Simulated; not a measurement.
# AlGaAs2: vibrations against volume, part 2 of 4

The task, for AlGaAs2: follow the modes with volume.

DFT PBE, scalar-relativistic, plane waves, PAW.

## Step 3: Phonons at Γ at 0.98 V

The input, input.yaml:

```yaml
crystal:
  lattice:
    - [2.0151131358, 1.1634261114, 6.5788871629]
    - [-2.0151131358, 1.1634261114, 6.5788871629]
    - [0.0, -2.3268522228, 6.5788871629]
  atoms:
    - { symbol: Al, position: [0.9997333988, 0.9997333988, 0.9997333988] }
    - { symbol: Ga, position: [0.5001555817, 0.5001555817, 0.5001555817] }
    - { symbol: As, position: [0.1246702716, 0.1246702716, 0.1246702716] }
    - { symbol: As, position: [0.6254417479, 0.6254417479, 0.6254417479] }
basis:
  ecutwfc: 420
kpoints:
  mp_grid: { grid: [12, 12, 12] }
hamiltonian:
  xc: pbe
scf:
  occupations: { method: fixed }
output:
  eigenvalues: true
phonons:
  method: dfpt
  dielectric: true
  rigid_motions: translations
  eigenvectors: true
```

The run is started by

```console
> dft run input.yaml --threads 2 --pin off --max-ram 7168MiB --backend cpu --events-out ev --progress --plain --runs-dir out
```

Output:

```text
Warning: RAYON_NUM_THREADS=2 ignored (pool sized by the plan → 2); use --threads N
Engine: dft, x86_64-unknown-linux-gnu
Pseudopotentials: kind: paw
Pseudopotential: Al, paw, valence charge 3, recommended cutoff 420 eV (normal), Al.paw
Pseudopotential: Ga, paw, valence charge 13, recommended cutoff 420 eV (normal), Ga.paw
Pseudopotential: As, paw, valence charge 15, recommended cutoff 420 eV (normal), As.paw
Functional definition: PBE
  parameter kappa = 0.804
  parameter beta = 0.06672455060314922
  exchange = pbe_x(kappa = kappa, mu = beta*pi^2/3)
  correlation = pbe_c(beta = beta)
Crystal: 4 atoms, lattice volume = 92.543 Å³
Basis set: ecut = 420 eV, 1779 PW (Γ), exchange–correlation on 96×96×96 points (8 copies of the dense FFT grid, shifted against one another)
Bands: 28, of which v1, the nominal top of the filled ones, is band 23 counted from 1 (22 counted from 0)
Symmetry: 6 space group operations
k-points: 476 of 1728 (irreducible under 2 space group operations, time reversal used)
Non-local potential: Al, projectors of the file, l = 0: 2, l = 1: 2, l = 2: 1
Non-local potential: Ga, projectors of the file, l = 0: 2, l = 1: 2, l = 2: 3, l = 3: 1
Non-local potential: As, projectors of the file, l = 0: 2, l = 1: 2, l = 2: 3, l = 3: 1
PAW form: soft (Blöchl's): semilocal exchange-correlation on the pseudo side does not see the compensation charge
PAW one-centre angular grid: Al, 110 points (default); XC on 64 Gauss nodes
PAW one-centre angular grid: Ga, 590 points (default); XC on 64 Gauss nodes
PAW one-centre angular grid: As, 590 points (default); XC on 64 Gauss nodes
Initial density: superposition of atomic densities (neutral atoms: chi_scale 0, normalization atom), corrected by the library's trained network
Initial wavefunctions: pseudopotential atomic-orbital guess
Functional: x = pbe(κ = 0.804, μ = 0.2195149727645171), c = pbe(β = 0.06672455060314922)
SCF iter   1: F=—  HF=-14034.460123 eV  |F-HF|=—  |Δ(HF+E_count)|=         —  Δρ=1.76e-3  dr2=5.76e-3  ethr=1.77e-3  ⟨swp⟩=5.0  Hψ=48708  notcnv=0  defer=1390
preconditioner: auto → Resta (q_TF=auto, 2.428 Å⁻¹)  ε∞=3.5  [insulator: Δε(μ)=0.784 eV  Ē_g=12.497 eV  n_scr=28 (ndim 8)  ℏωp=19.7 eV  f_vac=0.042  ε∞_Penn≈3.5]
SCF iter   2: F=—  HF=-14034.457903 eV  |F-HF|=—  |Δ(HF+E_count)|=   2.22e-3  Δρ=9.46e-4  dr2=1.42e-3  ethr=1.25e-5  ⟨swp⟩=2.0  Hψ=24276  notcnv=0  defer=1428
SCF iter   3: F=—  HF=-14034.457832 eV  |F-HF|=—  |Δ(HF+E_count)|=   7.06e-5  Δρ=5.49e-4  dr2=2.67e-4  ethr=3.09e-6  ⟨swp⟩=2.0  Hψ=19992  notcnv=0  defer=1428
SCF iter   4: F=—  HF=-14034.457689 eV  |F-HF|=—  |Δ(HF+E_count)|=   1.43e-4  Δρ=1.88e-4  dr2=4.40e-5  ethr=5.79e-7  ⟨swp⟩=2.0  Hψ=19830  notcnv=0  defer=1379
SCF iter   5: F=—  HF=-14034.457720 eV  |F-HF|=—  |Δ(HF+E_count)|=   3.10e-5  Δρ=6.46e-5  dr2=3.64e-6  ethr=9.57e-8  ⟨swp⟩=2.0  Hψ=23800  notcnv=0  defer=511
SCF iter   6: F=—  HF=-14034.457727 eV  |F-HF|=—  |Δ(HF+E_count)|=   7.02e-6  Δρ=2.02e-5  dr2=4.81e-7  ethr=7.92e-9  ⟨swp⟩=2.0  Hψ=23807  notcnv=0  defer=485
SCF iter   7: F=—  HF=-14034.457727 eV  |F-HF|=—  |Δ(HF+E_count)|=   3.69e-7  Δρ=8.05e-6  dr2=4.35e-8  ethr=1.05e-9  ⟨swp⟩=2.0  Hψ=23800  notcnv=0  defer=485
SCF iter   8: F=—  HF=-14034.457727 eV  |F-HF|=—  |Δ(HF+E_count)|=   1.54e-7  Δρ=1.03e-6  dr2=1.08e-9  ethr=9.45e-11  ⟨swp⟩=3.0  Hψ=23801  notcnv=0  defer=486
SCF iter   9: F=—  HF=-14034.457727 eV  |F-HF|=—  |Δ(HF+E_count)|=   1.11e-9  Δρ=5.24e-7  dr2=2.15e-10  ethr=2.34e-12  ⟨swp⟩=2.0  Hψ=23800  notcnv=0  defer=486
SCF iter  10: F=-14034.457727 eV  HF=-14034.457727 eV  |F-HF|=4.55e-11  |Δ(HF+E_count)|=  4.33e-10  Δρ=1.34e-7  dr2=1.78e-11  ethr=1.00e-12  ⟨swp⟩=11.3  Hψ=79350  notcnv=0
SCF 1 converged in 10 iterations: F = -14034.457727 eV  dr2 = 1.78e-11
NSCF: frozen V_eff on 5 k-points
DFPT response loops at Γ: preconditioner auto → Resta (q_TF=auto, 2.428 Å⁻¹)  ε∞=8.6 (no band partly filled); β = 1.00, the filter's whole step (`scf.mixing.beta` (0.50) is not read by the response loops at its default; to damp them type it under 1.00, their step now; it binds the ground state too); Broyden in place of MSR1
── the response to a field inside a basis, on 14×14×14 k-points: an SCF that follows is theirs, and a resumed run solves both again ──
Bands: 24, of which v1, the nominal top of the filled ones, is band 23 counted from 1 (22 counted from 0)
k-points: 280
Initial density: handed on by an earlier stage of this run
Initial wavefunctions: pseudopotential atomic-orbital guess (no wavefunctions were taken with the density)
Eigensolver: Dense (280 Hₖ)
SCF iter   1: F=—  HF=-14034.443414 eV  |F-HF|=—  |Δ(HF+E_count)|=         —  Δρ=1.48e-4  dr2=8.88e-6  ethr=1.00e-1
preconditioner: auto → Resta (q_TF=auto, 2.428 Å⁻¹)  ε∞=4.2  [insulator: Δε(μ)=0.815 eV  Ē_g=11.002 eV  n_scr=28 (ndim 8)  ℏωp=19.7 eV  f_vac=0.035  ε∞_Penn≈4.2]
SCF iter   2: F=—  HF=-14034.443418 eV  |F-HF|=—  |Δ(HF+E_count)|=   3.62e-6  Δρ=1.17e-4  dr2=6.04e-6  ethr=1.93e-8
SCF iter   3: F=—  HF=-14034.443420 eV  |F-HF|=—  |Δ(HF+E_count)|=   1.97e-6  Δρ=1.63e-5  dr2=2.06e-7  ethr=1.31e-8
SCF iter   4: F=-14034.443419 eV  HF=-14034.443419 eV  |F-HF|=3.69e-8  |Δ(HF+E_count)|=   4.26e-7  Δρ=6.49e-6  dr2=4.19e-8  ethr=4.48e-10
SCF 1 converged in 4 iterations: F = -14034.443419 eV  dr2 = 4.19e-8
DFPT response loops at Γ: mixed as the last ones told, above
WARN: field response: ε∞ stands inside a basis, on 14×14×14 points; the force constants stand on the 12×12×12 k-mesh, whose period is 9.78 times the interband length at k = (0.0000, 0.0000, 0.0000), direct gap 0.804 eV, under 14: take them and everything formed from them as unconverged, and compare with a denser kpoints.mp_grid
SCF converged after 10 iterations
Free energy (F): -14034.457727 eV
Harris-Foulkes:  -14034.457727 eV  (|F-HF|=4.55e-11)
Internal energy: -14034.457727 eV  (E = F + TS)
E sigma→0 (E₀):  -14034.457727 eV
Fermi energy:    7.013957 eV
--- Per-component energies (eV) ---
  E_band       = -596.177474
  E_kinetic    = 345.031846
  E_local      = -6421.562823  (includes V_loc(G=0)·N_el)
  E_nonlocal   = -905.615535
  E_hartree    = 3291.752913
  E_xc         = -266.957982
  E_vxc        = -245.118779  (∫ρ·V_xc dr)
  E_paw        = -6127.574014  (= ΣΔE_a)
  E_vpaw       = 47.582146  (= ΣTr[D̂ρ^β])
  E_aug_tail   = -0.000091  (compensation charges beyond the density's cutoff)
  E_ewald      = -3949.532042
  E_smearing   = -0.000000  (= −TS)
  E_closure    = -0.000000  (closes the sum)
  Σ components = -14034.457727   (vs F -14034.457727, Δ=0.00e0)
--- Band table (eV; the first three rows and the last of 476) ---
  k-point 0: bands = ["-27.8148", "-27.8148", "-27.7915", "-27.7906", "-27.7906", "-27.6797", "-27.6678", "-27.6678", "-27.6500", "-27.6500", "-7.5699", "-7.5244", "-7.5244", "-7.4631", "-7.4631", "-5.1621", "-3.6131", "1.0104", "6.0244", "6.0244", "6.9850", "7.0140", "7.0140", "7.8180", "8.8566", "11.0009", "11.0009", "11.0017"]
  k-point 1: bands = ["-27.8148", "-27.8148", "-27.7914", "-27.7906", "-27.7906", "-27.6797", "-27.6679", "-27.6678", "-27.6500", "-27.6500", "-7.5702", "-7.5263", "-7.5226", "-7.4641", "-7.4630", "-5.0947", "-3.5710", "1.0594", "5.4653", "5.9383", "6.1343", "6.8470", "6.8803", "8.5910", "9.3625", "10.8628", "11.2446", "11.2462"]
  k-point 2: bands = ["-27.8149", "-27.8145", "-27.7913", "-27.7907", "-27.7906", "-27.6796", "-27.6680", "-27.6678", "-27.6500", "-27.6497", "-7.5724", "-7.5297", "-7.5181", "-7.4664", "-7.4625", "-4.8970", "-3.4542", "1.1852", "4.4896", "4.9490", "5.7287", "6.4600", "6.5439", "9.3451", "9.9681", "10.6438", "11.6111", "11.8337"]
  k-point 475: bands = ["-27.8148", "-27.8148", "-27.7915", "-27.7906", "-27.7906", "-27.6797", "-27.6678", "-27.6678", "-27.6500", "-27.6500", "-7.5712", "-7.5244", "-7.5244", "-7.4631", "-7.4631", "-4.6780", "-4.3966", "2.9836", "3.6073", "6.2905", "6.2905", "6.5854", "6.5854", "8.6073", "9.3032", "11.6444", "11.6444", "11.8096"]
--- Phonons (Γ-DFPT): 8 representative perturbations + reference, on 476 of 1728 k-points (Σ response iterations 28) ---
  k mesh reduced under 2 symmetry operations, with k and −k counted as one. Each operation leaves every solved perturbation unchanged. A smaller set is not considered because the run solves the response to a homogeneous field
  ASR residual: 7.109e-5 → 0.000e0 eV/Å²; symmetrization residual: 6.642e-5 eV/Å²
  ASR residual per site (eV/Å²): 7.11e-5 7.40e-6 4.86e-5 1.38e-5
  Γ frequencies (cm⁻¹): 0.00 0.00 0.00 64.65 64.65 206.36 239.84 251.53 251.53 352.41 352.41 356.19
  ε∞ (high-frequency dielectric tensor):
       11.605396     0.000000     0.000000
        0.000000    11.605396    -0.000000
        0.000000    -0.000000    11.390662
  ε⁰ (static dielectric tensor: ions relaxed, cell fixed):
       13.630971     0.000000    -0.000000
        0.000000    13.630971    -0.000000
       -0.000000    -0.000000    13.490625
  ε⁰ − ε∞ (ionic part):
        2.025574     0.000000    -0.000000
        0.000000     2.025574    -0.000000
       -0.000000    -0.000000     2.099963
  softest optical mode at Γ: 64.65 cm⁻¹; the repairs (sum rule, projections) moved no ω² at Γ by more than (2.96 cm⁻¹)²
  Born effective charges Z* (e; rows j = field, columns β = displacement):
    site 0:
         2.04151    0.00000    0.00000
         0.00000    2.04151    0.00000
        -0.00000   -0.00000    2.19923
    site 1:
         2.24452    0.00000    0.00000
         0.00000    2.24452   -0.00000
        -0.00000    0.00000    2.17057
    site 2:
        -2.17110   -0.00000   -0.00000
         0.00000   -2.17110   -0.00000
         0.00000   -0.00000   -2.11931
    site 3:
        -2.11494    0.00000    0.00000
         0.00000   -2.11494   -0.00000
        -0.00000    0.00000   -2.25049
  Z* charge neutrality: 4.474e-3 e pre-enforcement
  solved inside a basis spanned on kpoints, on 14×14×14 k-points transformed towards the longest dipole: ε∞ is read to err by 4.0e-2, Z* by 1.8e-2 e (field_mesh: kpoints solves on kpoints); Z* is corrected for what the basis lacks
  optical modes at Γ without the LO–TO term, one row a degenerate level:
      ω (cm⁻¹)  modes    IR ((D/Å)²/amu)
         64.65      2             0.0192
        206.36      1             0.0139
        239.84      1             2.4017
        251.53      2             5.3590
        352.41      2            10.7410
        356.19      1             6.2216
  optical modes at Γ + LO–TO along q̂ = [1.0000, 0.0000, 0.0000]:
      ω (cm⁻¹)  modes    IR ((D/Å)²/amu)
         64.65      1             0.0096
         64.77      1             0.0069
        206.36      1             0.0139
        239.84      1             2.4017
        251.53      1             2.6795
        260.27      1             1.8729
        352.41      1             5.3705
        356.19      1             6.2216
        368.38      1             6.1798
  optical modes at Γ + LO–TO along q̂ = [0.0000, 1.0000, 0.0000]:
      ω (cm⁻¹)  modes    IR ((D/Å)²/amu)
         64.65      1             0.0096
         64.77      1             0.0069
        206.36      1             0.0139
        239.84      1             2.4017
        251.53      1             2.6795
        260.27      1             1.8729
        352.41      1             5.3705
        356.19      1             6.2216
        368.38      1             6.1798
  optical modes at Γ + LO–TO along q̂ = [0.0000, 0.0000, 1.0000]:
      ω (cm⁻¹)  modes    IR ((D/Å)²/amu)
         64.65      2             0.0192
        206.41      1             0.0064
        248.20      1             1.6747
        251.53      2             5.3590
        352.41      2            10.7410
        374.50      1             6.9562
```

Run time: 12 min. Hardware: 2 threads of Intel Xeon 6975P-C (Granite Rapids), shared host; peak memory 5 GiB.

The optical modes at Γ, the three translations left out and without the macroscopic field of LO modes (i: imaginary):

```tsv
cm⁻¹	meV	modes	IR intensity ((D/Å)²/amu)
65	8.0	2	0.02
206	25.6	1	0.01
240	29.7	1	2.40
252	31.2	2	5.36
352	43.7	2	10.74
356	44.2	1	6.22
```

Born effective charges (e), diagonal parts, one row a distinct site:

```tsv
atom	Z*xx	Z*yy	Z*zz	mean
Al1	2.04	2.04	2.20	2.09
Ga2	2.24	2.24	2.17	2.22
As3	-2.17	-2.17	-2.12	-2.15
As4	-2.11	-2.11	-2.25	-2.16
```

Each polar mode adds Δε = (4.92064×10⁷/V)·S/ν² along z (S its oscillator strength in e²/amu, ν in cm⁻¹, V = 92.54 Å³):

```tsv
ν (cm⁻¹)	S_zz	Δε
206.4	0.0006	0.01
239.8	0.1041	0.96
356.2	0.2697	1.13
```

The sum is 2.10; with ε∞,zz = 11.39 that makes 13.49, and the run's static tensor has 13.49.

(Part 2 of 4 ends here.)
